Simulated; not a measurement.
# Ba2RuN2: how the settings move a single-point run

Aim: see which settings change the result for Ba2RuN2, by how much, and at what cost.

Program: an electronic-structure code. Level of theory: reference: DFT, PBE, plane waves, PAW. These are calculated values, not measurements.

1 further run of the same task is left out (for a known fault of the program).

### Step 1. The system as given

It takes space group I4/mmm (No. 139, tetragonal). The conventional cell has a = 4.167 Å, b = 4.167 Å, c = 13.076 Å, α = 90.00°, β = 90.00°, γ = 90.00°. Ba (site symmetry 4mm) has 5 N at 2.92 to 2.95 Å as nearest neighbours. Around Ru (site symmetry 4/mmm) lie 2 N at 1.81 Å. N (site symmetry 4mm) is surrounded by 1 Ru at 1.81 Å.

Structure file:

```
Ba Ru N
1.0
    -2.08369    2.08369    6.53783
     2.08369   -2.08369    6.53783
     2.08369    2.08369   -6.53783
Ba Ru N
2 1 2
Direct
  0.13872 0.13872 0.00000
  0.86128 0.86128 0.00000
  0.50000 0.50000 0.00000
  0.63828 0.63828 0.00000
  0.36172 0.36172 0.00000
```

### Step 2. The reference run

File input.yaml:

```yaml
crystal:
  lattice:
    - [-2.0836869675, 2.0836869675, 6.5378294921]
    - [2.0836869675, -2.0836869675, 6.5378294921]
    - [2.0836869675, 2.0836869675, -6.5378294921]
  atoms:
    - { symbol: Ba, position: [0.1387171371, 0.1387171371, 0.0] }
    - { symbol: Ba, position: [0.8612828629, 0.8612828629, 0.0] }
    - { symbol: Ru, position: [0.5, 0.5, 0.0] }
    - { symbol: "N", position: [0.6382847496, 0.6382847496, 0.0] }
    - { symbol: "N", position: [0.3617152504, 0.3617152504, 0.0] }
kpoints:
  mp_grid: { grid: [6, 6, 6] }
hamiltonian:
  xc: pbe
scf:
  occupations: { method: fermi_dirac, width: 0.02 }
  n_extra_bands: 5
output:
  forces: true
  stress: true
  eigenvalues: true
```

Started as:

```sh
dft run input.yaml --threads 4 --pin off --max-ram 4608MiB --backend cpu --events-out ev --progress --plain --runs-dir out
```

Output, shortened:

```text
Warning: RAYON_NUM_THREADS=4 ignored (pool sized by the plan → 4); use --threads N
[...]
scf.n_extra_bands = 5 over 23 filled bands (N_el = 46.0): the run solves 28 bands
[...]
Pseudopotentials: kind: paw
Pseudopotential: Ba, paw, valence charge 10, recommended cutoff 420 eV (normal), Ba.paw
Pseudopotential: Ru, paw, valence charge 16, recommended cutoff 420 eV (normal), Ru.paw
Pseudopotential: N, paw, valence charge 5, recommended cutoff 420 eV (normal), N.paw
Functional definition: PBE
[...]
Crystal: 5 atoms, lattice volume = 113.543 Å³
Basis set: ecut = 420 eV, 2177 PW (Γ), FFT grids on a1+a3, a2+a3, a3, exchange–correlation on 60×60×96 points (8 copies of the dense FFT grid, shifted against one another)
Bands: 28, of which v1, the nominal top of the filled ones, is band 23 counted from 1 (22 counted from 0)
Symmetry: 16 space group operations
Space group: I4/mmm (ITA 139), of the structure as read, at distance tolerance 4.8e-5 Å
k-points: 30 of 216
[...]
SCF iter   1: F=—  HF=-18547.745601 eV  |F-HF|=—  |Δ(HF+E_count)|=         —  Δρ=7.44e-3  dr2=2.89e-2  ethr=1.77e-3  ⟨swp⟩=7.3  Hψ=3958  notcnv=0
[...]
SCF iter   7: F=-18547.742453 eV  HF=-18547.742453 eV  |F-HF|=1.92e-9  |Δ(HF+E_count)|=   2.49e-7  Δρ=3.50e-6  dr2=2.08e-8  ethr=2.17e-10  ⟨swp⟩=8.7  Hψ=3978  notcnv=0
[...]
SCF converged after 7 iterations
Free energy (F): -18547.742453 eV
[...]
E sigma→0 (E₀):  -18547.742124 eV
Entropy (-TS):   -0.000658 eV (-0.132 meV/atom)
Fermi energy:    10.426009 eV
[...]
--- Forces (eV/Å), atoms counted from 1 ---
  atom   1  Ba     0.00000000     0.00000000    -0.00404284
  atom   2  Ba     0.00000000     0.00000000     0.00404284
  atom   3  Ru    -0.00000000     0.00000000     0.00000000
  atom   4  N      0.00000000     0.00000000     0.20080760
  atom   5  N      0.00000000    -0.00000000    -0.20080760
[...]
--- Stress (GPa, compression-positive) ---
        0.378822       0.000000      -0.000000
        0.000000       0.378822       0.000000
       -0.000000      -0.000000       1.668252
  P = ⅓ Tr σ = 0.8086 GPa (8.086 kbar)
--- Band table (eV; the first three rows and the last of 30) ---
  k-point 0: bands = ["-62.4372", "-33.3862", "-32.0012", "-32.0012", "-17.3095", "-17.1479", "-4.0431", "-3.0946", "-2.9137", "-2.3886", "-2.3886", "-2.2627", "-2.2627", "-1.7200", "5.2879", "6.3759", "6.3759", "8.4171", "8.4294", "8.4294", "8.7149", "8.8330", "9.2397", "11.3203", [...]
[...]
```

It took 2.1 s on 4 threads of Arm Neoverse V1, shared host; peak memory 0.46 GiB.

### Step 3. Changing settings: ecutwfc 350

input.yaml: that of step 2 with these lines changed.

```diff
@@ -22 +22,3 @@
   eigenvalues: true
+basis:
+  ecutwfc: 350
```

Started as:

```sh
dft run input.yaml --threads 4 --pin off --max-ram 4608MiB --backend cpu --events-out ev --progress --plain --runs-dir out
```

Output, shortened:

```text
Warning: basis.ecutwfc = 350 eV is below the records' recommended 420 eV, and the density's cutoff is lower with it unless basis.ecutrho_ratio is high enough to keep the records' density cutoff: compare with a run at a higher cutoff
Warning: RAYON_NUM_THREADS=4 ignored (pool sized by the plan → 4); use --threads N
[...]
scf.n_extra_bands = 5 over 23 filled bands (N_el = 46.0): the run solves 28 bands
[...]
[... 5 set-up lines as earlier in the session ...]
[...]
Crystal: 5 atoms, lattice volume = 113.543 Å³
Basis set: ecut = 350 eV, 1671 PW (Γ), FFT grids on a1+a3, a2+a3, a3, exchange–correlation on 54×54×90 points (8 copies of the dense FFT grid, shifted against one another)
[...]
k-points: 30 of 216
[...]
SCF iter   1: F=—  HF=-18547.620614 eV  |F-HF|=—  |Δ(HF+E_count)|=         —  Δρ=7.32e-3  dr2=2.77e-2  ethr=1.77e-3  ⟨swp⟩=7.0  Hψ=3874  notcnv=0
[...]
SCF iter   7: F=-18547.618622 eV  HF=-18547.618622 eV  |F-HF|=9.08e-9  |Δ(HF+E_count)|=   2.63e-7  Δρ=3.24e-6  dr2=1.43e-8  ethr=2.17e-10  ⟨swp⟩=7.4  Hψ=3846  notcnv=0
[...]
SCF converged after 7 iterations
Free energy (F): -18547.618622 eV
[...]
E sigma→0 (E₀):  -18547.618292 eV
Entropy (-TS):   -0.000659 eV (-0.132 meV/atom)
Fermi energy:    10.426341 eV
[...]
--- Forces (eV/Å), atoms counted from 1 ---
  atom   1  Ba    -0.00000000    -0.00000000    -0.00386039
  atom   2  Ba     0.00000000    -0.00000000     0.00386039
  atom   3  Ru    -0.00000000     0.00000000     0.00000000
  atom   4  N      0.00000000     0.00000000     0.18946110
  atom   5  N      0.00000000     0.00000000    -0.18946110
[...]
--- Stress (GPa, compression-positive) ---
        0.381413       0.000000       0.000000
        0.000000       0.381413      -0.000000
        0.000000      -0.000000       1.607056
  P = ⅓ Tr σ = 0.7900 GPa (7.900 kbar)
--- Band table (eV; the first three rows and the last of 30) ---
[... band rows left out ...]
[...]
```

Wall time 1.6 s (4 threads of Arm Neoverse V1, shared host); peak memory 0.43 GiB.

Changing the cutoff moves the energy by +24.8 meV/atom. The lower cutoff gives the higher energy: the smaller basis describes the state less well. The log warns that the cutoff is under what these potentials recommend, so the shift is basis error.

### Step 4. Changing settings: xc r2scan

input.yaml: that of step 2 with these lines changed.

```diff
@@ -14,3 +14,3 @@
 hamiltonian:
-  xc: pbe
+  xc: r2scan
 scf:
```

Started as:

```sh
dft run input.yaml --threads 4 --pin off --max-ram 4608MiB --backend cpu --events-out ev --progress --plain --runs-dir out
```

Output, shortened:

```text
Warning: RAYON_NUM_THREADS=4 ignored (pool sized by the plan → 4); use --threads N
[...]
scf.n_extra_bands = 5 over 23 filled bands (N_el = 46.0): the run solves 28 bands
[...]
[... 1 set-up line as earlier in the session ...]
Pseudopotential: Ba, paw, valence charge 10, recommended cutoff 500 eV (meta_gga), Ba.paw
Pseudopotential: Ru, paw, valence charge 16, recommended cutoff 500 eV (meta_gga), Ru.paw
Pseudopotential: N, paw, valence charge 5, recommended cutoff 500 eV (meta_gga), N.paw
Functional definition: r2SCAN
[...]
Crystal: 5 atoms, lattice volume = 113.543 Å³
Basis set: ecut = 500 eV, 2839 PW (Γ), FFT grids on a1+a3, a2+a3, a3, exchange–correlation on 128×128×216 points (64 copies of the dense FFT grid, shifted against one another)
Bands: 28, of which v1, the nominal top of the filled ones, is band 23 counted from 1 (22 counted from 0)
[... 1 set-up line as earlier in the session ...]
[...]
SCF iter   8: F=-18591.985307 eV  HF=-18591.985307 eV  |F-HF|=9.00e-9  |Δ(HF+E_count)|=   6.45e-7  Δρ=4.41e-6  dr2=2.21e-8  dr2_τ=2.76e-9  ethr=2.17e-10  ⟨swp⟩=7.9  Hψ=4392  notcnv=0
[...]
SCF converged after 8 iterations
Free energy (F): -18591.985307 eV
[...]
E sigma→0 (E₀):  -18591.984952 eV
Entropy (-TS):   -0.000709 eV (-0.142 meV/atom)
Fermi energy:    10.426592 eV
[...]
--- Forces (eV/Å), atoms counted from 1 ---
  atom   1  Ba     0.00000000     0.00000000    -0.00485312
  atom   2  Ba    -0.00000000     0.00000000     0.00485312
  atom   3  Ru    -0.00000000     0.00000000     0.00000000
  atom   4  N     -0.00000000    -0.00000000     0.00629673
  atom   5  N     -0.00000000     0.00000000    -0.00629673
[...]
--- Stress (GPa, compression-positive) ---
        0.044306       0.000000      -0.000000
        0.000000       0.044306      -0.000000
        0.000000       0.000000       0.007246
  P = ⅓ Tr σ = 0.0320 GPa (0.320 kbar)
--- Band table (eV; the first three rows and the last of 30) ---
[... band rows left out ...]
[...]
```

Run time: 5 s. Hardware: 4 threads of Arm Neoverse V1, shared host; peak memory 0.69 GiB.

After a change of functional the difference of the totals has no physical meaning; the pressure goes from 0.8 to 0.0 GPa, the gap on the mesh goes from 0.09 to 0.07 eV and the largest force goes from 0.20 to 0.01 eV/Å. At this fixed cell a lower pressure means that this functional prefers a smaller volume than the reference. Cost: 8 SCF cycles against 7, 5 s against 2.1 s.

### Step 5. Changed: occupations.width 0.2

input.yaml: that of step 2 with these lines changed.

```diff
@@ -16,3 +16,3 @@
 scf:
-  occupations: { method: fermi_dirac, width: 0.02 }
+  occupations: { method: fermi_dirac, width: 0.2 }
   n_extra_bands: 5
```

Started as:

```sh
dft run input.yaml --threads 4 --pin off --max-ram 4608MiB --backend cpu --events-out ev --progress --plain --runs-dir out
```

Output, shortened:

```text
Warning: RAYON_NUM_THREADS=4 ignored (pool sized by the plan → 4); use --threads N
[...]
scf.n_extra_bands = 5 over 23 filled bands (N_el = 46.0): the run solves 28 bands
[...]
[... 5 set-up lines as earlier in the session ...]
[...]
Crystal: 5 atoms, lattice volume = 113.543 Å³
Basis set: ecut = 420 eV, 2177 PW (Γ), FFT grids on a1+a3, a2+a3, a3, exchange–correlation on 60×60×96 points (8 copies of the dense FFT grid, shifted against one another)
Bands: 28, of which v1, the nominal top of the filled ones, is band 23 counted from 1 (22 counted from 0)
[... 1 set-up line as earlier in the session ...]
[...]
SCF iter   7: F=-18547.804014 eV  HF=-18547.804014 eV  |F-HF|=2.22e-8  |Δ(HF+E_count)|=   1.98e-7  Δρ=6.05e-6  dr2=8.33e-8  ethr=2.17e-10  ⟨swp⟩=5.2  Hψ=4236  notcnv=0
[...]
SCF converged after 7 iterations
Free energy (F): -18547.804014 eV
[...]
E sigma→0 (E₀):  -18547.716070 eV
Entropy (-TS):   -0.175886 eV (-35.177 meV/atom)
Fermi energy:    10.291917 eV
[...]
--- Forces (eV/Å), atoms counted from 1 ---
  atom   1  Ba    -0.00000000    -0.00000000     0.06989354
  atom   2  Ba     0.00000000     0.00000000    -0.06989354
  atom   3  Ru    -0.00000000     0.00000000     0.00000000
  atom   4  N      0.00000000    -0.00000000     0.36349527
  atom   5  N     -0.00000000     0.00000000    -0.36349527
[...]
--- Stress (GPa, compression-positive) ---
        0.310950       0.000000       0.000000
        0.000000       0.310950       0.000000
        0.000000       0.000000       2.429982
  P = ⅓ Tr σ = 1.0173 GPa (10.173 kbar)
--- Band table (eV; the first three rows and the last of 30) ---
[... band rows left out ...]
[...]
```

It took 2.1 s on 4 threads of Arm Neoverse V1, shared host; peak memory 0.46 GiB.

Changing the smearing moves the energy by +5.2 meV/atom (σ→0 values), and the gap on the mesh goes from 0.09 to 0.07 eV and the largest force goes from 0.20 to 0.36 eV/Å.

### Step 6. Changed: ecutwfc 200

input.yaml: that of step 2 with these lines changed.

```diff
@@ -22 +22,3 @@
   eigenvalues: true
+basis:
+  ecutwfc: 200
```

Started as:

```sh
dft run input.yaml --threads 4 --pin off --max-ram 4608MiB --backend cpu --events-out ev --progress --plain --runs-dir out
```

Output, shortened:

```text
Warning: basis.ecutwfc = 200 eV is below the records' recommended 420 eV, and the density's cutoff is lower with it unless basis.ecutrho_ratio is high enough to keep the records' density cutoff: compare with a run at a higher cutoff
Warning: RAYON_NUM_THREADS=4 ignored (pool sized by the plan → 4); use --threads N
[...]
scf.n_extra_bands = 5 over 23 filled bands (N_el = 46.0): the run solves 28 bands
[...]
[... 5 set-up lines as earlier in the session ...]
[...]
Crystal: 5 atoms, lattice volume = 113.543 Å³
Basis set: ecut = 200 eV, 731 PW (Γ), FFT grids on a1+a3, a2+a3, a3, exchange–correlation on 40×40×72 points (8 copies of the dense FFT grid, shifted against one another)
[...]
k-points: 30 of 216
[...]
SCF iter   1: F=—  HF=-18532.437778 eV  |F-HF|=—  |Δ(HF+E_count)|=         —  Δρ=7.21e-2  dr2=4.07e0  ethr=1.77e-3  ⟨swp⟩=6.7  Hψ=3642  notcnv=0
[...]
SCF iter   8: F=-18531.333697 eV  HF=-18531.333697 eV  |F-HF|=1.02e-8  |Δ(HF+E_count)|=   5.01e-8  Δρ=4.65e-6  dr2=1.79e-8  ethr=2.17e-10  ⟨swp⟩=7.4  Hψ=2910  notcnv=0
[...]
SCF converged after 8 iterations
Free energy (F): -18531.333697 eV
[...]
E sigma→0 (E₀):  -18531.333332 eV
Entropy (-TS):   -0.000729 eV (-0.146 meV/atom)
Fermi energy:    10.504074 eV
[...]
--- Forces (eV/Å), atoms counted from 1 ---
  atom   1  Ba     0.00000000    -0.00000000    -0.18217877
  atom   2  Ba    -0.00000000     0.00000000     0.18217877
  atom   3  Ru    -0.00000000    -0.00000000     0.00000000
  atom   4  N     -0.00000000    -0.00000000     2.12508872
  atom   5  N      0.00000000    -0.00000000    -2.12508872
[...]
--- Stress (GPa, compression-positive) ---
        1.163663       0.000000      -0.000000
        0.000000       1.163663       0.000000
       -0.000000      -0.000000      12.518720
  P = ⅓ Tr σ = 4.9487 GPa (49.487 kbar)
--- Band table (eV; the first three rows and the last of 30) ---
[... band rows left out ...]
[...]
```

It took 0.86 s on 4 threads of Arm Neoverse V1, shared host; peak memory 0.36 GiB.

Changing the cutoff moves the energy by +3.28 eV/atom, and the pressure goes from 0.8 to 4.9 GPa and the largest force goes from 0.20 to 2.13 eV/Å. The lower cutoff gives the higher energy: the smaller basis describes the state less well. The log warns that the cutoff is under what these potentials recommend, so the shift is basis error. Cost: 8 SCF cycles against 7, 0.86 s against 2.1 s.

### Step 7. Variant: mp_grid.shift [0, 0, 0.5]

input.yaml: that of step 2 with these lines changed.

```diff
@@ -12,3 +12,3 @@
 kpoints:
-  mp_grid: { grid: [6, 6, 6] }
+  mp_grid: { grid: [6, 6, 6], shift: [0, 0, 0.5] }
 hamiltonian:
```

Started as:

```sh
dft run input.yaml --threads 4 --pin off --max-ram 4608MiB --backend cpu --events-out ev --progress --plain --runs-dir out
```

Output, shortened:

```text
Warning: crystal.symmetry: narrowed to the stabiliser of the k-point mesh — unitary ops 16 → 8; excluded 8 operations that carry a point of the 6×6×6 mesh (shift [0, 0, 0.5]) off the mesh (the run samples exactly the mesh kpoints.mp_grid names, as under crystal.symmetry.detect: false, and [...]
Warning: RAYON_NUM_THREADS=4 ignored (pool sized by the plan → 4); use --threads N
[...]
scf.n_extra_bands = 5 over 23 filled bands (N_el = 46.0): the run solves 28 bands
[...]
[... 5 set-up lines as earlier in the session ...]
[...]
Crystal: 5 atoms, lattice volume = 113.543 Å³
Basis set: ecut = 420 eV, 2177 PW (Γ), FFT grids on a1+a3, a2+a3, a3, exchange–correlation on 60×60×96 points (8 copies of the dense FFT grid, shifted against one another)
[...]
Symmetry: 8 space group operations
k-points: 42 of 216
[...]
SCF iter   1: F=—  HF=-18547.761060 eV  |F-HF|=—  |Δ(HF+E_count)|=         —  Δρ=7.96e-3  dr2=3.39e-2  ethr=1.77e-3  ⟨swp⟩=7.5  Hψ=5632  notcnv=0
[...]
SCF iter   7: F=-18547.756274 eV  HF=-18547.756274 eV  |F-HF|=5.42e-10  |Δ(HF+E_count)|=   4.46e-7  Δρ=4.34e-6  dr2=3.57e-8  ethr=2.17e-10  ⟨swp⟩=9.5  Hψ=5648  notcnv=0
[...]
SCF converged after 7 iterations
Free energy (F): -18547.756274 eV
[...]
E sigma→0 (E₀):  -18547.756274 eV
Entropy (-TS):   -0.000000 eV (-0.000 meV/atom)
Fermi energy:    10.271407 eV
[...]
--- Forces (eV/Å), atoms counted from 1 ---
  atom   1  Ba    -0.00000000     0.00000000    -0.03739567
  atom   2  Ba    -0.00000000     0.00000000     0.03739567
  atom   3  Ru    -0.00000000    -0.00000000     0.00000000
  atom   4  N      0.00000000     0.00000000     0.23460030
  atom   5  N      0.00000000     0.00000000    -0.23460030
[...]
--- Stress (GPa, compression-positive) ---
        0.424411      -0.000106       0.000000
       -0.000106       0.424411       0.000000
        0.000000      -0.000000       1.741742
  P = ⅓ Tr σ = 0.8635 GPa (8.635 kbar)
--- Band table (eV; the first three rows and the last of 42) ---
[... band rows left out ...]
[...]
```

It took 2.8 s on 4 threads of Arm Neoverse V1, shared host; peak memory 0.48 GiB.

Changing the k-point mesh moves the energy by -2.8 meV/atom, and the gap on the mesh goes from 0.09 to 0.59 eV and the largest force goes from 0.20 to 0.23 eV/Å. Sampling errors of the energy have no fixed sign. A gap read on a mesh depends on which points the mesh holds, and a coarse mesh shifts the density too.

### Step 8. Variant: preconditioner none

input.yaml: that of step 2 with these lines changed.

```diff
@@ -18,2 +18,3 @@
   n_extra_bands: 5
+  mixing: { preconditioner: none }
 output:
```

Started as:

```sh
dft run input.yaml --threads 4 --pin off --max-ram 4608MiB --backend cpu --events-out ev --progress --plain --runs-dir out
```

Output, shortened:

```text
Warning: RAYON_NUM_THREADS=4 ignored (pool sized by the plan → 4); use --threads N
[...]
scf.n_extra_bands = 5 over 23 filled bands (N_el = 46.0): the run solves 28 bands
[...]
[... 5 set-up lines as earlier in the session ...]
[...]
Crystal: 5 atoms, lattice volume = 113.543 Å³
Basis set: ecut = 420 eV, 2177 PW (Γ), FFT grids on a1+a3, a2+a3, a3, exchange–correlation on 60×60×96 points (8 copies of the dense FFT grid, shifted against one another)
Bands: 28, of which v1, the nominal top of the filled ones, is band 23 counted from 1 (22 counted from 0)
[... 1 set-up line as earlier in the session ...]
[...]
SCF iter   9: F=-18547.742453 eV  HF=-18547.742453 eV  |F-HF|=1.31e-9  |Δ(HF+E_count)|=   7.08e-8  Δρ=1.74e-6  dr2=4.01e-9  ethr=2.17e-10  ⟨swp⟩=4.0  Hψ=2875  notcnv=0
[...]
SCF converged after 9 iterations
Free energy (F): -18547.742453 eV
[...]
E sigma→0 (E₀):  -18547.742124 eV
Entropy (-TS):   -0.000658 eV (-0.132 meV/atom)
Fermi energy:    10.426049 eV
[...]
--- Forces (eV/Å), atoms counted from 1 ---
  atom   1  Ba     0.00000000     0.00000000    -0.00397481
  atom   2  Ba    -0.00000000     0.00000000     0.00397481
  atom   3  Ru    -0.00000000     0.00000000    -0.00000000
  atom   4  N      0.00000000    -0.00000000     0.20081879
  atom   5  N      0.00000000    -0.00000000    -0.20081879
[...]
--- Stress (GPa, compression-positive) ---
        0.378730       0.000000      -0.000000
        0.000000       0.378730       0.000000
        0.000000       0.000000       1.668281
  P = ⅓ Tr σ = 0.8086 GPa (8.086 kbar)
--- Band table (eV; the first three rows and the last of 30) ---
[... band rows left out ...]
[...]
```

Wall time 2.4 s (4 threads of Arm Neoverse V1, shared host); peak memory 0.46 GiB.

With the changed mixing the energy agrees within 0.5 meV/atom. Cost: 9 SCF cycles against 7.

### Step 9. All runs together

| run | ending | energy change | pressure (GPa) | gap (eV) | force (eV/Å) | cycles | time |
| --- | --- | --- | --- | --- | --- | --- | --- |
| reference | converged | 0 | 0.8 | 0.09 | 0.20 | 7 | 2.1 s |
| 1: ecutwfc 350 | converged | +24.8 meV/atom | 0.8 | 0.10 | 0.19 | 7 | 1.6 s |
| 2: xc r2scan | converged | not comparable | 0.0 | 0.07 | 0.01 | 8 | 5 s |
| 3: occupations.width 0.2 | converged | +5.2 meV/atom (σ→0) | 1.0 | 0.07 | 0.36 | 7 | 2.1 s |
| 4: ecutwfc 200 | converged | +3.28 eV/atom | 4.9 | 0.08 | 2.13 | 8 | 0.86 s |
| 5: mp_grid.shift [0, 0, 0.5] | converged | -2.8 meV/atom | 0.9 | 0.59 | 0.23 | 7 | 2.8 s |
| 6: preconditioner none | converged | 0.0 meV/atom | 0.8 | 0.09 | 0.20 | 9 | 2.4 s |

Residual by cycle in the longest SCF loop of each run; runs are numbered as in the table. The quantity is the density residual dr2, in eV.

| cycle | reference | run 1 | run 2 | run 3 | run 4 | run 5 | run 6 |
| --- | --- | --- | --- | --- | --- | --- | --- |
| 1 | 0.0289 | 0.0277 | 0.126 | 0.0397 | 4.07 | 0.0339 | 0.0289 |
| 2 | 0.00711 | 0.00727 | 0.0435 | 0.00864 | 0.564 | 0.0085 | 0.0069 |
| 3 | 4.4e-4 | 7.5e-4 | 0.0602 | 4.4e-4 | 0.012 | 6.4e-4 | 0.0155 |
| 4 | 5.5e-5 | 8.9e-5 | 0.00103 | 8.5e-5 | 3.4e-4 | 7.5e-5 | 0.00771 |
| 5 | 3.3e-6 | 4.2e-6 | 2.6e-4 | 8.4e-6 | 2.2e-5 | 3.9e-6 | 5.8e-4 |
| 6 | 3.6e-7 | 4.0e-7 | 1.8e-5 | 1.0e-6 | 3.2e-6 | 4.5e-7 | 3.3e-5 |
| 7 | 2.1e-8 | 1.4e-8 | 9.5e-7 | 8.3e-8 | 1.6e-7 | 3.6e-8 | 5.4e-7 |
| 8 | - | - | 2.2e-8 | - | 1.8e-8 | - | 1.1e-7 |
| 9 | - | - | - | - | - | - | 4.0e-9 |

**Reading.** Runs 1 and 4 ran under the cutoff that the potentials recommend, as the log warns, so basis error is mixed into their values, and swamps them where the cutoff is far short. Of the variants the dearest is «xc r2scan» (5 s), the cheapest «ecutwfc 200» (0.86 s), on a shared host. The reference leaves spin out although Ru can carry a moment, so its state need not be the lowest. The gap of the reference lacks spin-orbit coupling, though the cell holds Ba.
